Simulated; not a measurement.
# PtSe2 (P-3m1): one cell, many starting occupations (series 2)

DFT+U has many self-consistent solutions. How far apart do the states of PtSe2 (P-3m1) lie when only the starting occupations change? Cell and atoms stay fixed.

The COD entry's cell or inner coordinates are ideal or old and differ from later refinements, so a difference from it is no clean test against experiment.

Computed with an electronic-structure code (DFT PBE+U (U_eff = 8 eV on Pt d), plane waves, PAW, no spin–orbit coupling unless a run says so, unless a step's input says otherwise).

**Experimental background.**

Angle-resolved photoemission on a single crystal, cleaved in situ and held at 20 K, shows a type-II Dirac point on the Γ–A line. It lies 1.48 eV below the Fermi level at kz = 0.37 c*, where c* = 2π/c, and the cone is strongly tilted along the out-of-plane direction [1].

X-ray photoelectron spectroscopy places the main Pt 4f component, assigned to PtSe₂, at about 72.3 eV in films made by selenising platinum layers 0.5 nm [4] and 5 nm [2] thick. Both spectra also contain smaller contributions from oxides and unreacted metal [2, 4]. A film grown by metal-organic chemical vapour deposition gives 73.3 eV, with C 1s as the charge reference [5]. The two positions differ by 1.0 eV, so the absolute binding energy is less certain than either figure suggests.

Raman spectroscopy at room temperature gives the in-plane Eg mode at about 175 cm⁻¹ and the out-of-plane A1g mode at 205 cm⁻¹ in a bulk crystal [1]. Selenised films give about 176 and 210 cm⁻¹, the Eg mode rising slightly as the film becomes thinner [2]. Rounded positions near 200 and 300 cm⁻¹, given for Eg and A1g in bulk and atomically thin samples [3], conflict with these measurements and should not be used for comparison. Anharmonicity and thermal expansion should put the room-temperature frequencies slightly below those of a static harmonic calculation.

A weaker feature near 230 cm⁻¹ in selenised films is attributed to a longitudinal optical mode by analogy with related layered compounds [2]. In the film from 0.5 nm of platinum it resolves into peaks near 230 and 237 cm⁻¹, assigned jointly to the A2u and Eu longitudinal modes [4].

Low-frequency Raman and coherent phonon spectroscopy follow the layer-breathing modes of films grown by molecular beam epitaxy on ZnO(0001). Through a linear chain model, these yield C33 = 31.8 ± 0.95 GPa and, extrapolated to the bulk, a cross-plane longitudinal sound velocity of 1873 ± 42 m/s [6].

Sources

[1] "Experimental evidence of type-II Dirac fermions in PtSe2" (2017, arXiv:1703.04242)
[2] "High-performance hybrid electronic devices from layered PtSe2 films grown at low temperature" (2016, arXiv:1606.08673)
[3] "Atomically thin noble metal dichalcogenide: a broadband mid-infrared semiconductor" (2018, doi:10.1038/s41467-018-03935-0)
[4] "Raman Characterization of Platinum Diselenide Thin Films" (2015, arXiv:1512.09317)
[5] "Metal-Organic Chemical Vapor Deposition of PtSe2" (2023, arXiv:2301.13709)
[6] "Phonon dynamics and thermal conductivity of PtSe2 thin films: Impact of crystallinity and film thickness on heat dissipation" (2021, arXiv:2111.13395)

This is context; the session makes no direct comparison.

### 1 The structure to begin with

It takes space group P-3m1 (No. 164, trigonal). Conventional cell: a = 3.724 Å, b = 3.724 Å, c = 5.062 Å, α = 90.00°, β = 90.00°, γ = 120.00°. Pt (site symmetry -3m) is surrounded by 6 Se at 2.49 Å. Se (site symmetry 3m) is surrounded by 3 Pt at 2.49 Å.

Coordinates:

```cif
data_structure
_symmetry_space_group_name_H-M 'P 1'
_symmetry_Int_Tables_number 1
_cell_length_a 3.7240
_cell_length_b 3.7240
_cell_length_c 5.0620
_cell_angle_alpha 90.000
_cell_angle_beta 90.000
_cell_angle_gamma 120.000
_cell_volume 60.80
loop_
_atom_site_label
_atom_site_type_symbol
_atom_site_fract_x
_atom_site_fract_y
_atom_site_fract_z
_atom_site_occupancy
Pt1 Pt 0.00000 0.00000 0.00000 1
Se1 Se 0.33333 0.66667 0.25000 1
Se2 Se 0.66667 0.33333 0.75000 1
```

Magnetic order typed: ferromagnetic.

The runs: random orbitals: single harmonics, second filling; random orbitals: fully mixed, first filling; random orbitals: single harmonics, first filling; random orbitals: fully mixed, one electron fewer; random orbitals: drawn by pairs, first filling.

An earlier series on this cell reached its lowest free state from «random orbitals: single harmonics, first filling», perhaps among other starts (it ended without moments).

### 2 Random orbitals: single harmonics, second filling

File input.yaml:

```yaml
crystal:
  lattice:
    - [3.72400029, 0.0, 0.0]
    - [-1.86200015, 3.22507886, 0.0]
    - [0.0, 0.0, 5.06199958]
  atoms:
    - { symbol: Pt, position: [0.0, 0.0, 0.0], spin: 0.3 }
    - { symbol: Se, position: [0.3333333333, 0.6666666667, 0.25] }
    - { symbol: Se, position: [0.6666666667, 0.3333333333, 0.75] }
basis:
  ecutwfc: 420
  ecutrho_ratio: 4
kpoints:
  mp_grid: { grid: [6, 6, 4] }
hamiltonian:
  xc: pbe
  hubbard:
    sites:
      - { site: 0, l: d, u_eff: 8.0, starting_ns: [{ spin: up, occupation_matrix: s0up }, { spin: down, occupation_matrix: s0down }] }
    occupation_matrices:
      s0up:
        matrix:
          - [0.02, 0.0, 0.0, 0.0, 0.0]
          - [0.0, 0.97, 0.0, 0.0, 0.0]
          - [0.0, 0.0, 0.97, 0.0, 0.0]
          - [0.0, 0.0, 0.0, 0.97, 0.0]
          - [0.0, 0.0, 0.0, 0.0, 0.02]
      s0down:
        matrix:
          - [0.97, 0.0, 0.0, 0.0, 0.0]
          - [0.0, 0.97, 0.0, 0.0, 0.0]
          - [0.0, 0.0, 0.02, 0.0, 0.0]
          - [0.0, 0.0, 0.0, 0.02, 0.0]
          - [0.0, 0.0, 0.0, 0.0, 0.97]
    ns_hold: until_converged
scf:
  occupations: { method: gaussian, width: 0.05 }
  lower_state_search: "off"
  max_iter: 150
output:
  forces: true
  stress: true
  eigenvalues: true
  populations: true
  hubbard: { sites: [{ site: 0, l: d }] }
magnetization:
  spin_polarized: true
```

The typed matrices put 0.97 on the chosen orbitals and 0.02 on the others, and are held until the SCF converges, then released.

The run is started by

```sh
> dft run input.yaml --threads 2 --pin off --max-ram 3072MiB --backend cpu --events-out ev --progress --plain --runs-dir out
```

The program printed, shortened:

```text
Warning: crystal.symmetry: narrowed to the stabiliser of the occupation matrices — unitary ops 12 → 4; lowered by the specified shell (site 0, l: d); largest admitted image defect 2.9e-9, smallest excluded 7.1e-1 — at a splitting's scale: the group the occupation matrices' own texture admits
Warning: RAYON_NUM_THREADS=2 ignored (pool sized by the plan → 2); use --threads N
Pt: projections on atomic orbitals take those of the free atom [Kr 4d10 4f14] 5s2 5p6 5d9 6s1, of charge +0.00 (hamiltonian.pseudopotentials.projection_atoms); the dataset's partial waves leave at most 9.1e-5 of an orbital's norm unspanned inside its sphere
Se: projections on atomic orbitals take those of the free atom [Ar] 3d10 4s2 4p4, of charge +0.00 (hamiltonian.pseudopotentials.projection_atoms); the dataset's partial waves leave at most 2.3e-6 of an orbital's norm unspanned inside its sphere
[...]
Pseudopotentials: kind: paw
Pseudopotential: Pt, paw, valence charge 18, recommended cutoff 420 eV (normal), Pt.paw
Pseudopotential: Se, paw, valence charge 16, recommended cutoff 420 eV (normal), Se.paw
Functional definition: PBE
[...]
Crystal: 3 atoms, lattice volume = 60.796 Å³
Basis set: ecut = 420 eV, 1205 PW (Γ), exchange–correlation on 50×50×72 points (8 copies of the dense FFT grid, shifted against one another)
Bands: 31, of which v1, the nominal top of the filled ones, is band 25 counted from 1 (24 counted from 0)
Symmetry: 4 space group operations
k-points: 47 of 144
[...]
Starting moments: Σ|m| = 0.3 μB on 1 of 3 sites
[...]
SCF iter   1: F=—  HF=-23450.440136 eV  |F-HF|=—  |Δ(HF+E_count)|=         —  Δρ=8.01e-2 (↑8.01e-2 ↓6.90e-2)  dr2=1.63e1  dr2_m=1.04e0  M=-0.060 μB ∫|m|=1.434 μB  β_m=0.30  ethr=3.10e-3  ⟨swp⟩=6.0  Hψ=11195  notcnv=0
[...]
WARN: the starting moments were not kept: the SCF closed with an absolute magnetisation of 1.8e-5 μB, where they sum to 0.3 μB in size (1 site). That is at most 0.1 of that sum. Measured as dr2_m measures the in/out step, that magnetisation stands 9.7e-11 eV from none, at or under the [...]
WARN: hamiltonian.hubbard: on 2 of 2 specified blocks the occupation matrix of this SCF's result fails the test of the specified filling. At site 0 ↑ (sites count from 0 in the list of atoms of the cell that this SCF solves) the least filled combination of the orbitals specified full has [...]
Free energy (F): -23458.737437 eV
[...]
E sigma→0 (E₀):  -23458.736540 eV
Entropy (-TS):   -0.001793 eV (-0.598 meV/atom)
Fermi energy:    12.923964 eV
[...]
--- Specified on-site occupations, and those of the state reported ---
  electrons in the specified blocks: 5.9000 specified, 8.9775 found
  site 0 (l=d) ↓: largest change of an orbital's occupation 0.9655; electrons 2.9500 specified, 4.4887 found; spectral distance 1.0565
  site 0 (l=d) ↑: largest change of an orbital's occupation 0.9641; electrons 2.9500 specified, 4.4888 found; spectral distance 1.0565
--- Forces (eV/Å), atoms counted from 1 ---
  atom   1  Pt     0.00000000     0.00000000     0.00000000
  atom   2  Se    -0.00000000     0.00000041     0.87126765
  atom   3  Se     0.00000000    -0.00000041    -0.87126765
[...]
--- Stress (GPa, compression-positive) ---
        9.184996      -0.000000      -0.000000
       -0.000000       9.185005       0.000002
       -0.000000       0.000002       5.908066
  P = ⅓ Tr σ = 8.0927 GPa (80.927 kbar)
--- Band table (eV; the first three rows and the last of 94) ---
[...]
Occupation matrices written to <dir>
--- Löwdin populations: 3 sites ---
  site symbol       q [e]    m [muB]
     0     Pt     17.6864     0.0000
     1     Se     16.0653     0.0000
     2     Se     16.0653     0.0000
  spilling = 0.003659 (of n_electrons = 50.000000)
--- Occupation matrices: 1 shell (run DFT+U table (all-electron-ortho-atomic); ε = 3.68e-4) ---
  Pt0 d_5D: site group D3d (-3m)
  Pt0 d_5D up     Tr n = 4.4888  λ = 0.767 0.767 0.984 0.986 0.986  [2× xz 0.31 Eg(1.00) | z2 1.00 A1g(1.00) | 2× xy 0.31 Eg(1.00)]
  Pt0 d_5D dn     Tr n = 4.4887  λ = 0.767 0.767 0.984 0.986 0.986  [2× yz 0.31 Eg(1.00) | z2 1.00 A1g(1.00) | 2× x2-y2 0.31 Eg(1.00)]
  specified occupation → Pt0 d_5D up: matrix, ‖Δ‖_F = 1.3359, Tr Δ = -1.5388, displaced = 1.1028, d_λ = 1.0565; orbital distance = 1.7973
  specified occupation → Pt0 d_5D dn: matrix, ‖Δ‖_F = 1.2376, Tr Δ = -1.5387, displaced = 0.9726, d_λ = 1.0565; orbital distance = 1.4142
  Tr n, λ and their labels are of the run-group-symmetrised matrices; stabiliser: 24 of 24 elements of G0×{1,Θ} (closed), max defect 1.0e-5 at τ = 7.8e-5
```

Wall time 12 s (2 threads of AMD EPYC 9R14 (Zen 4), shared host); peak memory 0.53 GiB.

End state: no gap, pressure 8.1 GPa, no moment over 0.05 μB in any sphere, largest force component 0.87 eV/Å, 4 symmetry operations imposed. The program reports that the typed filling wasn't kept.

How the shells are filled (orbitals counted by the eigenvalues of the occupation matrices):

| shell | channel | electrons | over 0.8 | 0.2 to 0.8 | under 0.2 |
| --- | --- | --- | --- | --- | --- |
| Pt 5d (atom 1) | up | 4.49 | 3 | 2 | 0 |
| Pt 5d (atom 1) | down | 4.49 | 3 | 2 | 0 |

### 3 Random orbitals: fully mixed, first filling

input.yaml: that of step 2 with these lines changed.

```diff
@@ -6,3 +6,3 @@
   atoms:
-    - { symbol: Pt, position: [0.0, 0.0, 0.0], spin: 0.3 }
+    - { symbol: Pt, position: [0.0, 0.0, 0.0], spin: 4.0 }
     - { symbol: Se, position: [0.3333333333, 0.6666666667, 0.25] }
@@ -22,3 +22,3 @@
         matrix:
-          - [0.02, 0.0, 0.0, 0.0, 0.0]
+          - [0.97, 0.0, 0.0, 0.0, 0.0]
           - [0.0, 0.97, 0.0, 0.0, 0.0]
@@ -26,11 +26,11 @@
           - [0.0, 0.0, 0.0, 0.97, 0.0]
-          - [0.0, 0.0, 0.0, 0.0, 0.02]
+          - [0.0, 0.0, 0.0, 0.0, 0.97]
       s0down:
         matrix:
-          - [0.97, 0.0, 0.0, 0.0, 0.0]
-          - [0.0, 0.97, 0.0, 0.0, 0.0]
-          - [0.0, 0.0, 0.02, 0.0, 0.0]
-          - [0.0, 0.0, 0.0, 0.02, 0.0]
-          - [0.0, 0.0, 0.0, 0.0, 0.97]
-    ns_hold: until_converged
+          - [0.02151, -0.03501, 0.01393, -0.00226, -0.00188]
+          - [-0.03501, 0.83392, -0.32382, 0.05251, 0.04376]
+          - [0.01393, -0.32382, 0.14883, -0.02089, -0.01741]
+          - [-0.00226, 0.05251, -0.02089, 0.02339, 0.00282]
+          - [-0.00188, 0.04376, -0.01741, 0.00282, 0.02235]
+    ns_hold: { iters: 5 }
 scf:
```

The typed matrices put 0.97 on the chosen orbitals and 0.02 on the others, and are held for 5 cycles.

The run is started by

```sh
> dft run input.yaml --threads 2 --pin off --max-ram 3072MiB --backend cpu --events-out ev --progress --plain --runs-dir out
```

The program printed, shortened:

```text
Warning: crystal.symmetry: narrowed to the stabiliser of the occupation matrices — unitary ops 12 → 2; lowered by the specified shell (site 0, l: d); largest admitted image defect 4.4e-16, smallest excluded 2.3e-1 — at a splitting's scale: the group the occupation matrices' own texture admits
Warning: RAYON_NUM_THREADS=2 ignored (pool sized by the plan → 2); use --threads N
Pt: projections on atomic orbitals take those of the free atom [Kr 4d10 4f14] 5s2 5p6 5d9 6s1, of charge +0.00 (hamiltonian.pseudopotentials.projection_atoms); the dataset's partial waves leave at most 9.1e-5 of an orbital's norm unspanned inside its sphere
Se: projections on atomic orbitals take those of the free atom [Ar] 3d10 4s2 4p4, of charge +0.00 (hamiltonian.pseudopotentials.projection_atoms); the dataset's partial waves leave at most 2.3e-6 of an orbital's norm unspanned inside its sphere
[...]
[... 4 set-up lines as earlier in the session ...]
[...]
Crystal: 3 atoms, lattice volume = 60.796 Å³
Basis set: ecut = 420 eV, 1205 PW (Γ), exchange–correlation on 50×50×72 points (8 copies of the dense FFT grid, shifted against one another)
[...]
WARN: the starting moments were not kept: the SCF closed with an absolute magnetisation of 1.1e-5 μB, where they sum to 4 μB in size (1 site). That is at most 0.1 of that sum. Measured as dr2_m measures the in/out step, that magnetisation stands 1.9e-11 eV from none, at or under the [...]
WARN: hamiltonian.hubbard: on 1 of 2 specified blocks the occupation matrix of this SCF's result fails the test of the specified filling. At site 0 ↓ (sites count from 0 in the list of atoms of the cell that this SCF solves) the least filled combination of the orbitals specified full has [...]
--- Forces (eV/Å), atoms counted from 1 ---
  atom   1  Pt     0.00000000     0.00000000     0.00000000
  atom   2  Se     0.00000027    -0.00000041     0.87126940
  atom   3  Se    -0.00000027     0.00000041    -0.87126940
[...]
--- Stress (GPa, compression-positive) ---
        9.184978      -0.000003       0.000004
       -0.000003       9.184968      -0.000005
        0.000003      -0.000005       5.908046
  P = ⅓ Tr σ = 8.0927 GPa (80.927 kbar)
--- Band table (eV; the first three rows and the last of 152) ---
[...]
Occupation matrices written to <dir>
--- Löwdin populations: 3 sites ---
  site symbol       q [e]    m [muB]
     0     Pt     17.6864     0.0000
     1     Se     16.0653    -0.0000
     2     Se     16.0653    -0.0000
  spilling = 0.003659 (of n_electrons = 50.000000)
--- Occupation matrices: 1 shell (run DFT+U table (all-electron-ortho-atomic); ε = 2.81e-4) ---
  Pt0 d_5D: site group D3d (-3m)
  Pt0 d_5D up     Tr n = 4.4888  λ = 0.767 0.767 0.984 0.986 0.986  [2× xz 0.31 Eg(1.00) | z2 1.00 A1g(1.00) | 2× xy 0.31 Eg(1.00)]
  Pt0 d_5D dn     Tr n = 4.4887  λ = 0.767 0.767 0.984 0.986 0.986  [2× yz 0.31 Eg(1.00) | z2 1.00 A1g(1.00) | 2× x2-y2 0.31 Eg(1.00)]
  specified occupation → Pt0 d_5D up: matrix, ‖Δ‖_F = 0.2885, Tr Δ = +0.3612, displaced = 0.2257, d_λ = 0.2885; orbital distance = 0.0000
  specified occupation → Pt0 d_5D dn: matrix, ‖Δ‖_F = 1.8005, Tr Δ = -3.4387, displaced = 1.8538, d_λ = 1.7255; orbital distance = 1.0667
  Tr n, λ and their labels are of the run-group-symmetrised matrices; stabiliser: 24 of 24 elements of G0×{1,Θ} (closed), max defect 2.6e-6 at τ = 6.0e-5
```

It took 12 s on 2 threads of AMD EPYC 9R14 (Zen 4), shared host; peak memory 0.64 GiB.

Result: no gap, pressure 8.1 GPa, no moment over 0.05 μB in any sphere, largest force component 0.87 eV/Å, 2 symmetry operations imposed. The program reports that the typed filling wasn't kept.

How the shells are filled (orbitals counted by the eigenvalues of the occupation matrices):

| shell | channel | electrons | over 0.8 | 0.2 to 0.8 | under 0.2 |
| --- | --- | --- | --- | --- | --- |
| Pt 5d (atom 1) | up | 4.49 | 3 | 2 | 0 |
| Pt 5d (atom 1) | down | 4.49 | 3 | 2 | 0 |

### 4 Random orbitals: single harmonics, first filling

input.yaml: that of step 3 with these lines changed.

```diff
@@ -29,8 +29,8 @@
         matrix:
-          - [0.02151, -0.03501, 0.01393, -0.00226, -0.00188]
-          - [-0.03501, 0.83392, -0.32382, 0.05251, 0.04376]
-          - [0.01393, -0.32382, 0.14883, -0.02089, -0.01741]
-          - [-0.00226, 0.05251, -0.02089, 0.02339, 0.00282]
-          - [-0.00188, 0.04376, -0.01741, 0.00282, 0.02235]
-    ns_hold: { iters: 5 }
+          - [0.02, 0.0, 0.0, 0.0, 0.0]
+          - [0.0, 0.02, 0.0, 0.0, 0.0]
+          - [0.0, 0.0, 0.02, 0.0, 0.0]
+          - [0.0, 0.0, 0.0, 0.02, 0.0]
+          - [0.0, 0.0, 0.0, 0.0, 0.97]
+    ns_hold: { iters: 12 }
 scf:
```

The typed matrices put 0.97 on the chosen orbitals and 0.02 on the others, and are held for 12 cycles.

The run is started by

```sh
> dft run input.yaml --threads 2 --pin off --max-ram 3072MiB --backend cpu --events-out ev --progress --plain --runs-dir out
```

The program printed, shortened:

```text
Warning: crystal.symmetry: narrowed to the stabiliser of the occupation matrices — unitary ops 12 → 4; lowered by the specified shell (site 0, l: d); largest admitted image defect 2.9e-9, smallest excluded 7.1e-1 — at a splitting's scale: the group the occupation matrices' own texture admits
Warning: RAYON_NUM_THREADS=2 ignored (pool sized by the plan → 2); use --threads N
Pt: projections on atomic orbitals take those of the free atom [Kr 4d10 4f14] 5s2 5p6 5d9 6s1, of charge +0.00 (hamiltonian.pseudopotentials.projection_atoms); the dataset's partial waves leave at most 9.1e-5 of an orbital's norm unspanned inside its sphere
Se: projections on atomic orbitals take those of the free atom [Ar] 3d10 4s2 4p4, of charge +0.00 (hamiltonian.pseudopotentials.projection_atoms); the dataset's partial waves leave at most 2.3e-6 of an orbital's norm unspanned inside its sphere
[...]
[... 4 set-up lines as earlier in the session ...]
[...]
Crystal: 3 atoms, lattice volume = 60.796 Å³
Basis set: ecut = 420 eV, 1205 PW (Γ), exchange–correlation on 50×50×72 points (8 copies of the dense FFT grid, shifted against one another)
[...]
WARN: the starting moments were not kept: the SCF closed with an absolute magnetisation of 1.8e-5 μB, where they sum to 4 μB in size (1 site). That is at most 0.1 of that sum. Measured as dr2_m measures the in/out step, that magnetisation stands 5.1e-11 eV from none, at or under the [...]
WARN: hamiltonian.hubbard: on 1 of 2 specified blocks the occupation matrix of this SCF's result fails the test of the specified filling. At site 0 ↓ (sites count from 0 in the list of atoms of the cell that this SCF solves) the least filled combination of the orbitals specified full has [...]
--- Forces (eV/Å), atoms counted from 1 ---
  atom   1  Pt     0.00000000     0.00000000     0.00000000
  atom   2  Se     0.00000000    -0.00000018     0.87126512
  atom   3  Se    -0.00000000     0.00000018    -0.87126512
[...]
--- Stress (GPa, compression-positive) ---
        9.184995      -0.000000      -0.000000
       -0.000000       9.185005       0.000005
       -0.000000       0.000005       5.908086
  P = ⅓ Tr σ = 8.0927 GPa (80.927 kbar)
--- Band table (eV; the first three rows and the last of 94) ---
[...]
Occupation matrices written to <dir>
--- Löwdin populations: 3 sites ---
  site symbol       q [e]    m [muB]
     0     Pt     17.6864    -0.0000
     1     Se     16.0653    -0.0000
     2     Se     16.0653    -0.0000
  spilling = 0.003659 (of n_electrons = 50.000000)
--- Occupation matrices: 1 shell (run DFT+U table (all-electron-ortho-atomic); ε = 2.70e-4) ---
  Pt0 d_5D: site group D3d (-3m)
  Pt0 d_5D up     Tr n = 4.4887  λ = 0.767 0.767 0.984 0.986 0.986  [2× yz 0.31 Eg(1.00) | z2 1.00 A1g(1.00) | 2× x2-y2 0.31 Eg(1.00)]
  Pt0 d_5D dn     Tr n = 4.4887  λ = 0.767 0.767 0.984 0.986 0.986  [2× xz 0.31 Eg(1.00) | z2 1.00 A1g(1.00) | 2× xy 0.31 Eg(1.00)]
  specified occupation → Pt0 d_5D up: matrix, ‖Δ‖_F = 0.2885, Tr Δ = +0.3613, displaced = 0.2257, d_λ = 0.2885; orbital distance = 0.0000
  specified occupation → Pt0 d_5D dn: matrix, ‖Δ‖_F = 1.7712, Tr Δ = -3.4387, displaced = 1.8004, d_λ = 1.7255; orbital distance = 0.9407
  Tr n, λ and their labels are of the run-group-symmetrised matrices; stabiliser: 24 of 24 elements of G0×{1,Θ} (closed), max defect 2.3e-6 at τ = 5.7e-5
```

Run time: 8.9 s. Hardware: 2 threads of AMD EPYC 9R14 (Zen 4), shared host; peak memory 0.55 GiB.

It ends with no gap, pressure 8.1 GPa, no moment over 0.05 μB in any sphere, largest force component 0.87 eV/Å, 4 symmetry operations imposed. The program reports that the typed filling wasn't kept.

How the shells are filled (orbitals counted by the eigenvalues of the occupation matrices):

| shell | channel | electrons | over 0.8 | 0.2 to 0.8 | under 0.2 |
| --- | --- | --- | --- | --- | --- |
| Pt 5d (atom 1) | up | 4.49 | 3 | 2 | 0 |
| Pt 5d (atom 1) | down | 4.49 | 3 | 2 | 0 |

(Continued in part 2 of 2.)
